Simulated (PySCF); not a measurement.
**TaCl5: a look at the electrons**

Aim: take TaCl5 and analyse its density (charges, bond critical points, surface potential), see where an electron leaves and enters and measure its response to a uniform field.

The runs use PySCF 2.14.0; levels as typed in each script, gas phase, geometry from GFN2-xTB.

### 1 Where the work starts

SMILES `Cl[Ta](Cl)(Cl)(Cl)Cl`, 6 atoms, charge 0, spin multiplicity 1.

Bond lengths: Cl1–Ta2 2.310 Å, Ta2–Cl3 2.258 Å, Ta2–Cl4 2.258 Å, Ta2–Cl5 2.258 Å, Ta2–Cl6 2.310 Å. Angles: Cl1–Ta2–Cl3 90.0°, Cl1–Ta2–Cl4 90.0°, Cl1–Ta2–Cl5 90.0°, Cl1–Ta2–Cl6 180.0°, Cl3–Ta2–Cl4 120.0°, Cl3–Ta2–Cl5 120.0°, Cl3–Ta2–Cl6 90.0°, Cl4–Ta2–Cl5 120.0°, Cl4–Ta2–Cl6 90.0°, Cl5–Ta2–Cl6 90.0°.

As a file:

```xyz
6
charge 0, multiplicity 1
Cl    2.3099    0.0015   -0.0006
Ta    0.0000    0.0000    0.0001
Cl    0.0020   -2.1820   -0.5821
Cl   -0.0020    1.5952   -1.5985
Cl    0.0000    0.5868    2.1808
Cl   -2.3099   -0.0017    0.0002
```

### 2 Density, bond paths and surface potential (B3LYP/def2-svpd)

Contents of input.py:

```python
import numpy as np
from pyscf import gto, scf, dft
from pyscf.scf import atom_ks, atom_hf
from scipy.linalg import block_diag

def solve(mol, dm0=None, hcore=None):
    mf = (dft.UKS if mol.spin else dft.RKS)(mol, xc='b3lyp')
    mf.grids.level = 3
    mf = mf.density_fit(auxbasis='def2-universal-jkfit')
    mf.conv_tol, mf.max_cycle = 1e-8, 80
    if hcore is not None:
        mf.get_hcore = lambda *args: hcore
    mf.kernel(dm0)
    if not mf.converged:
        mf = mf.newton().run(mf.mo_coeff, mf.mo_occ, max_cycle=30)
    assert mf.converged, 'SCF not converged'
    return mf

mol = gto.M(atom='''
Cl     2.30994     0.00154    -0.00062
Ta    -0.00001     0.00003     0.00006
Cl     0.00199    -2.18204    -0.58214
Cl    -0.00197     1.59522    -1.59852
Cl     0.00001     0.58683     2.18075
Cl    -2.30992    -0.00169     0.00024
''', basis='def2-svpd', ecp={'Ta': 'def2-svpd'}, charge=0, spin=0, verbose=4)
mf = solve(mol)
mf.analyze()
# spherically averaged free atoms, for the promolecule
atom_ks.AtomSphAverageRKS.init_guess_by_vsap = lambda self, mol=None: self.init_guess_by_minao(mol)  # core potentials
atm = atom_ks.get_atm_nrks(mol, xc='b3lyp')
pro = block_diag(*[(atm[a[0]][2] * atm[a[0]][3]) @ atm[a[0]][2].T for a in mol._atom])
np.savez('result.npz', e=mf.e_tot, c=mf.mo_coeff, occ=mf.mo_occ, eps=mf.mo_energy, pro=pro, dip=mf.dip_moment(verbose=0), s2=mf.spin_square()[0])
```

The run is started by

```
> OMP_NUM_THREADS=1 python input.py
```

The log of the run:

```text
[ENV] PYSCF_TMPDIR <dir>
[ENV] PYSCF_MAX_MEMORY 2200
[INPUT] verbose = 4
[INPUT] num. atoms = 6
[INPUT] num. electrons = 98
[INPUT] charge = 0
[INPUT] spin (= nelec alpha-beta = 2S) = 0
[INPUT] symmetry False subgroup None
[INPUT] Mole.unit = angstrom
[INPUT] Symbol           X                Y                Z      unit          X                Y                Z       unit  Magmom
[INPUT]  1 Cl     2.309940000000   0.001540000000  -0.000620000000 AA    4.365153964178   0.002910178232  -0.001171630197 Bohr   0.0
[INPUT]  2 Ta    -0.000010000000   0.000030000000   0.000060000000 AA   -0.000018897261   0.000056691784   0.000113383567 Bohr   0.0
[INPUT]  3 Cl     0.001990000000  -2.182040000000  -0.582140000000 AA    0.003760554988  -4.123457992846  -1.100085166154 Bohr   0.0
[INPUT]  4 Cl    -0.001970000000   1.595220000000  -1.598520000000 AA   -0.003722760465   3.014528908429  -3.020765004640 Bohr   0.0
[INPUT]  5 Cl     0.000010000000   0.586830000000   2.180750000000 AA    0.000018897261   1.108947981679   4.121020246145 Bohr   0.0
[INPUT]  6 Cl    -2.309920000000  -0.001690000000   0.000240000000 AA   -4.365116169655  -0.003193637151   0.000453534270 Bohr   0.0

nuclear repulsion = 691.052646452957
number of shells = 68
number of NR pGTOs = 285
number of NR cGTOs = 170
basis = def2-svpd
ecp = {'Ta': 'def2-svpd'}

******** <class 'pyscf.df.df_jk.DFRKS'> ********
method = DFRKS
initial guess = minao
damping factor = 0
level_shift factor = 0
DIIS = <class 'pyscf.scf.diis.CDIIS'>
diis_start_cycle = 1
diis_space = 8
diis_damp = 0
SCF conv_tol = 1e-08
SCF conv_tol_grad = None
SCF max_cycles = 80
direct_scf = False
XC library pyscf.dft.libxc version 7.0.0
    S. Lehtola, C. Steigemann, M. J.T. Oliveira, and M. A.L. Marques.,  SoftwareX 7, 1–5 (2018)
XC functionals = b3lyp
    P. J. Stephens, F. J. Devlin, C. F. Chabalowski, and M. J. Frisch.,  J. Phys. Chem. 98, 11623 (1994)
radial grids:
    Treutler-Ahlrichs [JCP 102, 346 (1995); DOI:10.1063/1.469408] (M4) radial grids

becke partition: Becke, JCP 88, 2547 (1988); DOI:10.1063/1.454033
pruning grids: <function nwchem_prune at 0xe60a1a6ef600>
grids dens level: 3
symmetrized grids: False
atomic radii adjust function: <function treutler_atomic_radii_adjust at 0xe60a1a724540>
small_rho_cutoff = 0
Set gradient conv threshold to 0.0001
Initial guess from minao.
tot grids = 118408
******** <class 'pyscf.df.df.DF'> ********
auxbasis = def2-universal-jkfit
init E= -2345.24749515255
  HOMO = -0.510481574223884  LUMO = -0.42620401823488  gap/eV = 2.29331
cycle= 1 E= -2357.20394126194  delta_E=  -12  |g|= 1.42  |ddm|= 8.38
  HOMO = -0.246339215898045  LUMO = 0.0127650769272489  gap/eV = 7.05059
cycle= 2 E= -2356.1235293413  delta_E= 1.08  |g|= 2.17  |ddm|= 3.59
  HOMO = -0.324780997432986  LUMO = -0.151891385587774  gap/eV = 4.70457
cycle= 3 E= -2357.69410767886  delta_E= -1.57  |g|= 0.225  |ddm|= 2.56
  HOMO = -0.335839367819527  LUMO = -0.157638193164077  gap/eV = 4.84910
cycle= 4 E= -2357.7065702487  delta_E= -0.0125  |g|= 0.0592  |ddm|= 0.372
  HOMO = -0.328572651312103  LUMO = -0.146882350969668  gap/eV = 4.94404
cycle= 5 E= -2357.70734955741  delta_E= -0.000779  |g|= 0.0227  |ddm|= 0.116
  HOMO = -0.329359557020489  LUMO = -0.146792270068076  gap/eV = 4.96791
cycle= 6 E= -2357.70750959999  delta_E= -0.00016  |g|= 0.00381  |ddm|= 0.0369
  HOMO = -0.32946580441028  LUMO = -0.147032943767527  gap/eV = 4.96425
cycle= 7 E= -2357.70751366339  delta_E= -4.06e-06  |g|= 0.00101  |ddm|= 0.00457
  HOMO = -0.329421725242269  LUMO = -0.147057326836207  gap/eV = 4.96239
cycle= 8 E= -2357.7075139159  delta_E= -2.53e-07  |g|= 0.00021  |ddm|= 0.00101
  HOMO = -0.329436076482086  LUMO = -0.147075428280012  gap/eV = 4.96229
cycle= 9 E= -2357.7075139284  delta_E= -1.25e-08  |g|= 3.01e-05  |ddm|= 0.000244
  HOMO = -0.329436844263098  LUMO = -0.147077572926487  gap/eV = 4.96225
cycle= 10 E= -2357.70751392863  delta_E= -2.29e-10  |g|= 1.03e-05  |ddm|= 4.27e-05
  HOMO = -0.329435989095578  LUMO = -0.147077375140565  gap/eV = 4.96223
Extra cycle  E= -2357.70751392858  delta_E= 5.18e-11  |g|= 1.66e-05  |ddm|= 3.73e-05
converged SCF energy = -2357.70751392858
**** SCF Summaries ****
Total Energy =                       -2357.707513928577100
Nuclear Repulsion Energy =             691.052646452957333
One-electron Energy =                -4649.143595563319650
Two-electron Energy =                 1600.383435181785444
Two-electron Coulomb Energy =         1748.468047502768968
DFT Exchange-Correlation Energy =     -148.084612320983467
HOMO-LUMO gap [eV] =                     4.962230638402040
**** MO energy ****
MO #1   energy= -101.552012035397  occ= 2
MO #2   energy= -101.551979787422  occ= 2
MO #3   energy= -101.551948686826  occ= 2
MO #4   energy= -101.528144539783  occ= 2
MO #5   energy= -101.528123117151  occ= 2
MO #6   energy= -9.50403748337255  occ= 2
MO #7   energy= -9.5040037445262   occ= 2
MO #8   energy= -9.50398811237334  occ= 2
MO #9   energy= -9.48032729635553  occ= 2
MO #10  energy= -9.48030463197914  occ= 2
MO #11  energy= -7.26898482019002  occ= 2
MO #12  energy= -7.26896370190493  occ= 2
MO #13  energy= -7.26893844684431  occ= 2
MO #14  energy= -7.26581547092955  occ= 2
MO #15  energy= -7.2657814822654   occ= 2
MO #16  energy= -7.26573715184884  occ= 2
MO #17  energy= -7.26460887575891  occ= 2
MO #18  energy= -7.26456857826207  occ= 2
MO #19  energy= -7.26456042460031  occ= 2
MO #20  energy= -7.24434466616882  occ= 2
MO #21  energy= -7.24432878382348  occ= 2
MO #22  energy= -7.24197814571461  occ= 2
MO #23  energy= -7.24197725281924  occ= 2
MO #24  energy= -7.24195812074822  occ= 2
MO #25  energy= -7.241956985294    occ= 2
MO #26  energy= -2.86367976031282  occ= 2
MO #27  energy= -1.60612435598695  occ= 2
MO #28  energy= -1.60611962185777  occ= 2
MO #29  energy= -1.60274887643472  occ= 2
MO #30  energy= -0.867664901608488 occ= 2
MO #31  energy= -0.848723137150861 occ= 2
MO #32  energy= -0.848696982946439 occ= 2
MO #33  energy= -0.836545634383746 occ= 2
MO #34  energy= -0.821832285695134 occ= 2
MO #35  energy= -0.457691381457171 occ= 2
MO #36  energy= -0.444857517840382 occ= 2
MO #37  energy= -0.437201948363298 occ= 2
MO #38  energy= -0.437191445407999 occ= 2
MO #39  energy= -0.425640775707078 occ= 2
MO #40  energy= -0.425628984025921 occ= 2
MO #41  energy= -0.392710079512804 occ= 2
MO #42  energy= -0.390749711886952 occ= 2
MO #43  energy= -0.390738115744143 occ= 2
MO #44  energy= -0.367363260085729 occ= 2
MO #45  energy= -0.346798359140811 occ= 2
MO #46  energy= -0.34566128502098  occ= 2
MO #47  energy= -0.345659761344684 occ= 2
MO #48  energy= -0.329457193525086 occ= 2
MO #49  energy= -0.329435989095578 occ= 2
MO #50  energy= -0.147077375140565 occ= 0
MO #51  energy= -0.147073469200671 occ= 0
MO #52  energy= -0.114749751423976 occ= 0
MO #53  energy= -0.114743011183712 occ= 0
MO #54  energy= -0.0345667768270592 occ= 0
MO #55  energy= -0.00797709112984973 occ= 0
MO #56  energy= 0.0289795645947334 occ= 0
MO #57  energy= 0.0289835733275646 occ= 0
MO #58  energy= 0.0312149383270164 occ= 0
MO #59  energy= 0.0679114361983513 occ= 0
MO #60  energy= 0.0679163459365948 occ= 0
MO #61  energy= 0.0732859042057681 occ= 0
MO #62  energy= 0.0813694188347013 occ= 0
...
pop of  3 Cl 2s           1.99801
pop of  3 Cl 3s           1.94699
pop of  3 Cl 4s           0.01385
pop of  3 Cl 5s           0.00810
pop of  3 Cl 2px          1.99991
pop of  3 Cl 2py          1.99991
pop of  3 Cl 2pz          1.99991
pop of  3 Cl 3px          1.93020
pop of  3 Cl 3py          1.75586
pop of  3 Cl 3pz          1.75518
pop of  3 Cl 4px          0.00215
pop of  3 Cl 4py          0.01294
pop of  3 Cl 4pz          0.01297
pop of  3 Cl 5px          0.00088
pop of  3 Cl 5py          0.00200
pop of  3 Cl 5pz          0.00201
pop of  3 Cl 3dxy         0.00525
pop of  3 Cl 3dyz         0.00458
pop of  3 Cl 3dz^2        0.00939
pop of  3 Cl 3dxz         0.00499
pop of  3 Cl 3dx2-y2      0.00491
pop of  3 Cl 4dxy         0.00590
pop of  3 Cl 4dyz         0.00567
pop of  3 Cl 4dz^2        0.01337
pop of  3 Cl 4dxz         0.00546
pop of  3 Cl 4dx2-y2      0.00705
pop of  4 Cl 1s           1.99996
pop of  4 Cl 2s           1.99801
pop of  4 Cl 3s           1.94691
pop of  4 Cl 4s           0.01395
pop of  4 Cl 5s           0.00807
pop of  4 Cl 2px          1.99991
pop of  4 Cl 2py          1.99991
pop of  4 Cl 2pz          1.99990
pop of  4 Cl 3px          1.92998
pop of  4 Cl 3py          1.89285
pop of  4 Cl 3pz          1.61842
pop of  4 Cl 4px          0.00241
pop of  4 Cl 4py          0.00684
pop of  4 Cl 4pz          0.01815
pop of  4 Cl 5px          0.00088
pop of  4 Cl 5py          0.00092
pop of  4 Cl 5pz          0.00307
pop of  4 Cl 3dxy         0.00157
pop of  4 Cl 3dyz         0.00953
pop of  4 Cl 3dz^2        0.00702
pop of  4 Cl 3dxz         0.00888
pop of  4 Cl 3dx2-y2      0.00187
pop of  4 Cl 4dxy         0.00262
pop of  4 Cl 4dyz         0.01311
pop of  4 Cl 4dz^2        0.00937
pop of  4 Cl 4dxz         0.00885
pop of  4 Cl 4dx2-y2      0.00296
pop of  5 Cl 1s           1.99996
pop of  5 Cl 2s           1.99802
pop of  5 Cl 3s           1.95209
pop of  5 Cl 4s           0.01372
pop of  5 Cl 5s           0.00748
pop of  5 Cl 2px          1.99990
pop of  5 Cl 2py          1.99991
pop of  5 Cl 2pz          1.99991
pop of  5 Cl 3px          1.70707
pop of  5 Cl 3py          1.91127
pop of  5 Cl 3pz          1.91083
pop of  5 Cl 4px          0.01574
pop of  5 Cl 4py          0.00273
pop of  5 Cl 4pz          0.00345
pop of  5 Cl 5px          0.00326
pop of  5 Cl 5py          0.00072
pop of  5 Cl 5pz          0.00073
pop of  5 Cl 3dxy         0.00847
pop of  5 Cl 3dyz         0.00086
pop of  5 Cl 3dz^2        0.00221
pop of  5 Cl 3dxz         0.00905
pop of  5 Cl 3dx2-y2      0.00476
pop of  5 Cl 4dxy         0.00964
pop of  5 Cl 4dyz         0.00142
pop of  5 Cl 4dz^2        0.00291
pop of  5 Cl 4dxz         0.01029
pop of  5 Cl 4dx2-y2      0.00559
 ** Mulliken atomic charges  **
charge of    0Cl =     -0.58199
charge of    1Ta =      2.68251
charge of    2Cl =     -0.50523
charge of    3Cl =     -0.50739
charge of    4Cl =     -0.50593
charge of    5Cl =     -0.58197
Dipole moment(X, Y, Z, Debye): -0.00018,  0.00066,  0.00107
Spherically averaged atomic KS for {'Ta', 'Cl'}

******** <class 'pyscf.scf.atom_ks.AtomSphAverageRKS'> ********
method = AtomSphAverageRKS
initial guess = vsap
damping factor = 0
level_shift factor = 0
diis_start_cycle = 1
diis_space = 12
SCF conv_tol = 1e-09
SCF conv_tol_grad = None
SCF max_cycles = 50
direct_scf = True
direct_scf_tol = 1e-13
XC library pyscf.dft.libxc version 7.0.0
    S. Lehtola, C. Steigemann, M. J.T. Oliveira, and M. A.L. Marques.,  SoftwareX 7, 1–5 (2018)
XC functionals = b3lyp
    P. J. Stephens, F. J. Devlin, C. F. Chabalowski, and M. J. Frisch.,  J. Phys. Chem. 98, 11623 (1994)
radial grids:
    Treutler-Ahlrichs [JCP 102, 346 (1995); DOI:10.1063/1.469408] (M4) radial grids

becke partition: Becke, JCP 88, 2547 (1988); DOI:10.1063/1.454033
pruning grids: <function nwchem_prune at 0xe60a1a6ef600>
grids dens level: 3
symmetrized grids: False
atomic radii adjust function: <function treutler_atomic_radii_adjust at 0xe60a1a724540>
User specified grid scheme (100, 434)
small_rho_cutoff = 0
Set gradient conv threshold to 3.16228e-05
tot grids = 23744
init E= 231.115012165379
cycle= 1 E= 231.082404090721  delta_E= -0.0326  |g|=    0  |ddm|= 0.126
cycle= 2 E= 231.082385643397  delta_E= -1.84e-05  |g|=    0  |ddm|= 0.00857
cycle= 3 E= 231.082385285123  delta_E= -3.58e-07  |g|=    0  |ddm|= 0.00307
cycle= 4 E= 231.082385029472  delta_E= -2.56e-07  |g|=    0  |ddm|= 0.0017
cycle= 5 E= 231.082385016123  delta_E= -1.33e-08  |g|=    0  |ddm|= 0.000711
cycle= 6 E= 231.082385001984  delta_E= -1.41e-08  |g|=    0  |ddm|= 0.000354
cycle= 7 E= 231.082385001531  delta_E= -4.53e-10  |g|=    0  |ddm|= 3.43e-05
Extra cycle  E= 231.082385001491  delta_E= -3.97e-11  |g|=    0  |ddm|= 3.86e-05
Atomic HF for atom  Cl  converged. SCF energy = 231.082385001491

******** <class 'pyscf.scf.atom_ks.AtomSphAverageRKS'> ********
method = AtomSphAverageRKS
initial guess = vsap
damping factor = 0
level_shift factor = 0
diis_start_cycle = 1
diis_space = 12
SCF conv_tol = 1e-09
SCF conv_tol_grad = None
SCF max_cycles = 50
direct_scf = True
direct_scf_tol = 1e-13
XC library pyscf.dft.libxc version 7.0.0
    S. Lehtola, C. Steigemann, M. J.T. Oliveira, and M. A.L. Marques.,  SoftwareX 7, 1–5 (2018)
XC functionals = b3lyp
    P. J. Stephens, F. J. Devlin, C. F. Chabalowski, and M. J. Frisch.,  J. Phys. Chem. 98, 11623 (1994)
radial grids:
    Treutler-Ahlrichs [JCP 102, 346 (1995); DOI:10.1063/1.469408] (M4) radial grids

becke partition: Becke, JCP 88, 2547 (1988); DOI:10.1063/1.454033
pruning grids: <function nwchem_prune at 0xe60a1a6ef600>
grids dens level: 3
symmetrized grids: False
atomic radii adjust function: <function treutler_atomic_radii_adjust at 0xe60a1a724540>
User specified grid scheme (100, 434)
small_rho_cutoff = 0
Set gradient conv threshold to 3.16228e-05
tot grids = 24008
init E= 646.833569777795
cycle= 1 E= 634.440184390285  delta_E= -12.4  |g|=    0  |ddm|= 6.75
cycle= 2 E= 634.442609744135  delta_E= 0.00243  |g|=    0  |ddm|= 2.88
cycle= 3 E= 634.331205493343  delta_E= -0.111  |g|=    0  |ddm|= 1.18
cycle= 4 E= 634.331148428253  delta_E= -5.71e-05  |g|=    0  |ddm|= 0.154
cycle= 5 E= 634.331015072927  delta_E= -0.000133  |g|=    0  |ddm|= 0.0512
cycle= 6 E= 634.331014500559  delta_E= -5.72e-07  |g|=    0  |ddm|= 0.0151
cycle= 7 E= 634.331011838622  delta_E= -2.66e-06  |g|=    0  |ddm|= 0.00672
cycle= 8 E= 634.331011837178  delta_E= -1.44e-09  |g|=    0  |ddm|= 0.000778
cycle= 9 E= 634.331011830457  delta_E= -6.72e-09  |g|=    0  |ddm|= 0.000308
cycle= 10 E= 634.331011830464  delta_E= 6.71e-12  |g|=    0  |ddm|= 2.28e-05
Extra cycle  E= 634.331011830458  delta_E= -5.8e-12  |g|=    0  |ddm|= 2.74e-05
Atomic HF for atom  Ta  converged. SCF energy = 634.331011830458
```

Run time: 34 s. Hardware: 1 thread of Arm Neoverse V1, shared host; peak memory 0.7 GiB.

The free atoms at the end serve only for the promolecule density; their printed energies are not used.

### 3 Post-processing

Deformation density: the molecule less spherical free atoms.

Ta2–Cl5, Ta2–Cl4 and Ta2–Cl3: +0.10 e/Å³ at the bond critical point (bond length 2.26 Å). Ta2–Cl6 and Cl1–Ta2: +0.08 e/Å³ at the bond critical point (bond length 2.31 Å). In all, 1.3 electrons are displaced relative to the promolecule. A small or negative value marks a very polar bond or one between electron-rich atoms, whose free-atom densities already overlap strongly.

The highest Hirshfeld charge is on Ta2 (+0.59 e), the lowest on Cl1 and Cl6 (−0.16 e).

```csv
atom,charge (e)
Cl1,−0.16
Ta2,+0.59
Cl3,−0.09
Cl4,−0.09
Cl5,−0.09
Cl6,−0.16
```

Topology of the density (QTAIM).

6 nuclei, 5 bond, 0 ring and 0 cage critical points: 6 − 5 + 0 − 0 = 1, as the Poincaré–Hopf relation requires.

```
        bond  length (Å)  ρ (a.u.)  ∇²ρ (a.u.)     ε  H (a.u.)
Ta2–Cl5 (×3)       2.258     0.108       +0.23  0.07    −0.037
Ta2–Cl6 (×2)       2.310     0.096       +0.24  0.00    −0.028
```

Polar or intermediate (positive Laplacian, negative energy density H): ρ = 0.096, ∇²ρ = +0.24, H = −0.028 a.u.

On the 0.001 a.u. surface of the density.

The lowest local ionisation energy is 10.5 eV, 2.1 Å from Cl6, and at symmetry-equivalent points. For comparison, the highest occupied orbital lies at −9.0 eV.

About 176 Å³; the dipole moment is 0.0 D.

(Continued in part 2 of 3.)
